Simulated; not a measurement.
# C₂H₄SSi: a spread of methods and bases, part 2 of 2

Gaussian basis; the settings change from run to run. The steps go on from the part before.

### 9 r2SCAN0/def2-TZVPP

Options: D3(BJ) dispersion.

in.yaml reads:

```yaml
crystal:
  periodic: [false, false, false]
  atoms:
    - {symbol: S, position_ang: [-1.231114, 0.956564, -1.658504]}
    - {symbol: Si, position_ang: [-0.140393, 0.470007, 0.105984]}
    - {symbol: C, position_ang: [1.185235, -0.738063, 0.093879]}
    - {symbol: C, position_ang: [0.067572, -1.226012, 0.651366]}
    - {symbol: H, position_ang: [-1.550172, 2.184129, -1.217523]}
    - {symbol: H, position_ang: [-0.185937, 1.626182, 1.028378]}
    - {symbol: H, position_ang: [2.166154, -1.144200, -0.125052]}
    - {symbol: H, position_ang: [-0.219244, -2.185806, 1.065672]}
basis:
  gaussian: {orbitals: def2-TZVPP}
hamiltonian: {xc: {name: r2SCAN0}, dispersion: d3bj}
output: {forces: true}
```

The run is started by

```
$ dft run in.yaml --threads 2 --pin off --events-out ev --progress --plain --max-ram 4352MiB
```

The log of the run:

```text
Warning: the engine holds no damping parameters fitted to this dispersion correction and functional, so the run takes those fitted to r2scan0 beside the three-body term, which d3bj leaves out (hamiltonian.dispersion, under Limitations)
Functional definition: r2SCAN0
  name "r2SCAN0"
  cite "Bursch, Neugebauer, Ehlert & Grimme, J. Chem. Phys. 156, 134105 (2022) doi:10.1063/5.0086040"
  cite "Furness, Kaplan, Ning, Perdew & Sun, J. Phys. Chem. Lett. 11, 8208 (2020) doi:10.1021/acs.jpclett.0c02405"
  cite "Furness, Kaplan, Ning, Perdew & Sun, J. Phys. Chem. Lett. 11, 9248 (2020) doi:10.1021/acs.jpclett.0c03077"
  parent r2scan
  parameter a = 0.25
  parameter k0 = 0.174
  parameter k1 = 0.065
  parameter a1 = 4.9479
  exchange = (1 - a)*r2scan_x(k0 = k0, k1 = k1, a1 = a1) + a*exact_x
  correlation = r2scan_c
1202 factors; their error is unknown
mean field evaluation 1: about -20843.1591 eV, gradient 5.0e1 eV
mean field evaluation 2: about -20838.7018 eV, gradient 6.2e1 eV
mean field evaluation 4: about -20849.1762 eV, gradient 2.4e0 eV
mean field evaluation 8: about -20849.1887 eV, gradient 2.8e-2 eV
mean field evaluation 16: about -20849.2163 eV, gradient 1.3e-4 eV
mean field -20849.21630927 eV, -766.1945672593 hartree, gradient 5.6e-5 eV, S^2 0.000000; 0 other end points of the search recorded, 0 dependent functions left out
the calculation of the forces begins
reference -20849.21631828 eV, -766.1945675905 hartree; 23, 23 occupied and 179, 179 virtual orbitals, 1202 factors
Total energy: -20849.27909149 eV, -766.1968744633 hartree
Atom 0 at    -1.231114     0.956564    -1.658504 Å, force     0.002095     0.147230     0.135340 eV/Å
Atom 1 at    -0.140393     0.470007     0.105984 Å, force     0.080625    -0.128766     0.050189 eV/Å
Atom 2 at     1.185235    -0.738063     0.093879 Å, force    -0.118672    -0.026160     0.047621 eV/Å
Atom 3 at     0.067572    -1.226012     0.651366 Å, force     0.097603     0.067382    -0.056638 eV/Å
Atom 4 at    -1.550172     2.184129    -1.217523 Å, force     0.037056    -0.155568    -0.062398 eV/Å
Atom 5 at    -0.185937     1.626182     1.028378 Å, force     0.002683    -0.101854    -0.085374 eV/Å
Atom 6 at     2.166154    -1.144200    -0.125052 Å, force    -0.163084     0.049367     0.043362 eV/Å
Atom 7 at    -0.219244    -2.185806     1.065672 Å, force     0.061694     0.148370    -0.072102 eV/Å
Dipole moment:     0.070657     0.034657     0.172838 e Å
```

Wall time 8 s (2 threads of Arm Neoverse V1, shared host); peak memory 0.5 GiB.

Largest force 0.200 eV/Å, dipole 0.91 D.

### 10 CCSD(T)/pcseg-2

Set apart from the defaults: coordinates scaled by 1.05, 1 DIIS vectors.

in.yaml reads:

```yaml
crystal:
  periodic: [false, false, false]
  atoms:
    - {symbol: S, position_ang: [-1.292670, 1.004392, -1.741430]}
    - {symbol: Si, position_ang: [-0.147412, 0.493507, 0.111283]}
    - {symbol: C, position_ang: [1.244497, -0.774966, 0.098573]}
    - {symbol: C, position_ang: [0.070950, -1.287312, 0.683935]}
    - {symbol: H, position_ang: [-1.627681, 2.293335, -1.278399]}
    - {symbol: H, position_ang: [-0.195233, 1.707491, 1.079797]}
    - {symbol: H, position_ang: [2.274461, -1.201410, -0.131305]}
    - {symbol: H, position_ang: [-0.230207, -2.295097, 1.118955]}
basis:
  gaussian: {orbitals: pcseg-2}
hamiltonian: {xc: {name: HF}}
correlation: {method: ccsd_t, diis_vectors: 1}
```

The command is unchanged.

The log of the run:

```text
Functional definition: HF
  name "HF"
  cite "Fock, Z. Phys. 61, 126 (1930) doi:10.1007/BF01340294"
  parent pbe
  exchange = exact_x
  correlation = 0
1114 factors; integrals over basis functions are off by at most 9.4e-4 eV
mean field evaluation 1: about -20800.1925 eV, gradient 2.9e1 eV
mean field evaluation 2: about -20800.4479 eV, gradient 2.9e1 eV
mean field evaluation 4: about -20803.1555 eV, gradient 3.4e0 eV
mean field evaluation 8: about -20803.2107 eV, gradient 1.9e-1 eV
mean field evaluation 16: about -20802.3246 eV, gradient 1.4e1 eV
mean field -20803.21095095 eV, -764.5039015246 hartree, gradient 5.4e-6 eV, S^2 0.000000; 0 other end points of the search recorded, 0 dependent functions left out
12 core orbitals not correlated: weight in the atoms' cores, before any rotation towards them, 1.000 or more for the frozen orbitals, at most 0.000 for the correlated occupied ones
reference -20803.21095095 eV, -764.5039015246 hartree; 11, 11 occupied and 161, 161 virtual orbitals, 1114 factors
second order -16.17584251 eV of doubles, -0.00000000 eV of singles
cycle   1  -16.67022856 eV  change   -4.9e-1 eV  update   9.9e-2
cycle   2  -17.17755028 eV  change   -5.1e-1 eV  update   3.1e-2
cycle   3  -17.20853107 eV  change   -3.1e-2 eV  update   1.4e-2
cycle   4  -17.26039416 eV  change   -5.2e-2 eV  update   6.0e-3
cycle   5  -17.26005410 eV  change    3.4e-4 eV  update   3.1e-3
cycle   6  -17.26731207 eV  change   -7.3e-3 eV  update   1.5e-3
cycle   7  -17.26760025 eV  change   -2.9e-4 eV  update   8.6e-4
cycle   8  -17.26901497 eV  change   -1.4e-3 eV  update   4.5e-4
cycle   9  -17.26913612 eV  change   -1.2e-4 eV  update   2.6e-4
cycle  10  -17.26943631 eV  change   -3.0e-4 eV  update   1.4e-4
cycle  11  -17.26949569 eV  change   -5.9e-5 eV  update   8.2e-5
cycle  12  -17.26957324 eV  change   -7.8e-5 eV  update   4.8e-5
cycle  13  -17.26959372 eV  change   -2.0e-5 eV  update   2.8e-5
cycle  14  -17.26961440 eV  change   -2.1e-5 eV  update   1.6e-5
cycle  15  -17.26962157 eV  change   -7.2e-6 eV  update   9.6e-6
perturbative correction -0.87757156 eV, -0.0322501602 hartree
Total energy: -20821.35814408 eV, -765.1707985716 hartree
```

Wall time 49 s (2 threads of Arm Neoverse V1, shared host); peak memory 1.6 GiB.

T1 0.013.

### 11 All runs side by side

```
              level  charge  multiplicity              geometry  functions  energy (eV)   time
   HSE06/def2-TZVPD       0             1               relaxed        199   -20842.332   11 s
    HSE06/def2-SVPD      -1             2               relaxed        123   -20832.465   21 s
  RPBE/ANO-RCC-VTZP       0             1               relaxed        184   -20899.138   11 s
CCSD(T)/aug-cc-pVDZ       0             1  shaken, point charge        136   -20817.551   17 s
    wB97X-V/cc-pVTZ      -1             2                shaken        184   -20846.693   55 s
 CAM-B3LYP/def2-SVP       1             2               relaxed         84   -20833.210  8.5 s
      BLYP/def2-SVP       0             1               relaxed         84   -20841.975  2.1 s
 r2SCAN0/def2-TZVPP       0             1               relaxed        202   -20849.279    8 s
    CCSD(T)/pcseg-2       0             1                scaled        184   -20821.358   49 s
```

### 12 What came out

What follows sums up all 2 parts.

| quantity | value |
| --- | --- |
| runs | 9 |
| quickest | BLYP/def2-SVP, 2.1 s |
| slowest | wB97X-V/cc-pVTZ, 55 s |
| spread of total energies, same state and geometry | 57.2 eV |
| dipole, same state and geometry | 0.85 to 0.91 D |

**Reading.** Run time spans a factor of 26, from BLYP/def2-SVP to wB97X-V/cc-pVTZ. The jobs differ in tasks and options as well as level. Total energies at one charge and spin differ by 57 eV between levels, so only differences within one level mean anything. Some of these runs are scalar-relativistic and others not, which shifts the totals of all-electron atoms past neon by eV; core potentials, where a basis has them, take the core out of the total altogether. At the PBE0-D4/def2-TZVP geometry and in the same state, runs without warnings or point charges leave forces up to 0.71 eV/Å (RPBE/ANO-RCC-VTZP). At that geometry and state the dipole changes by 7 % between the lowest and highest value.
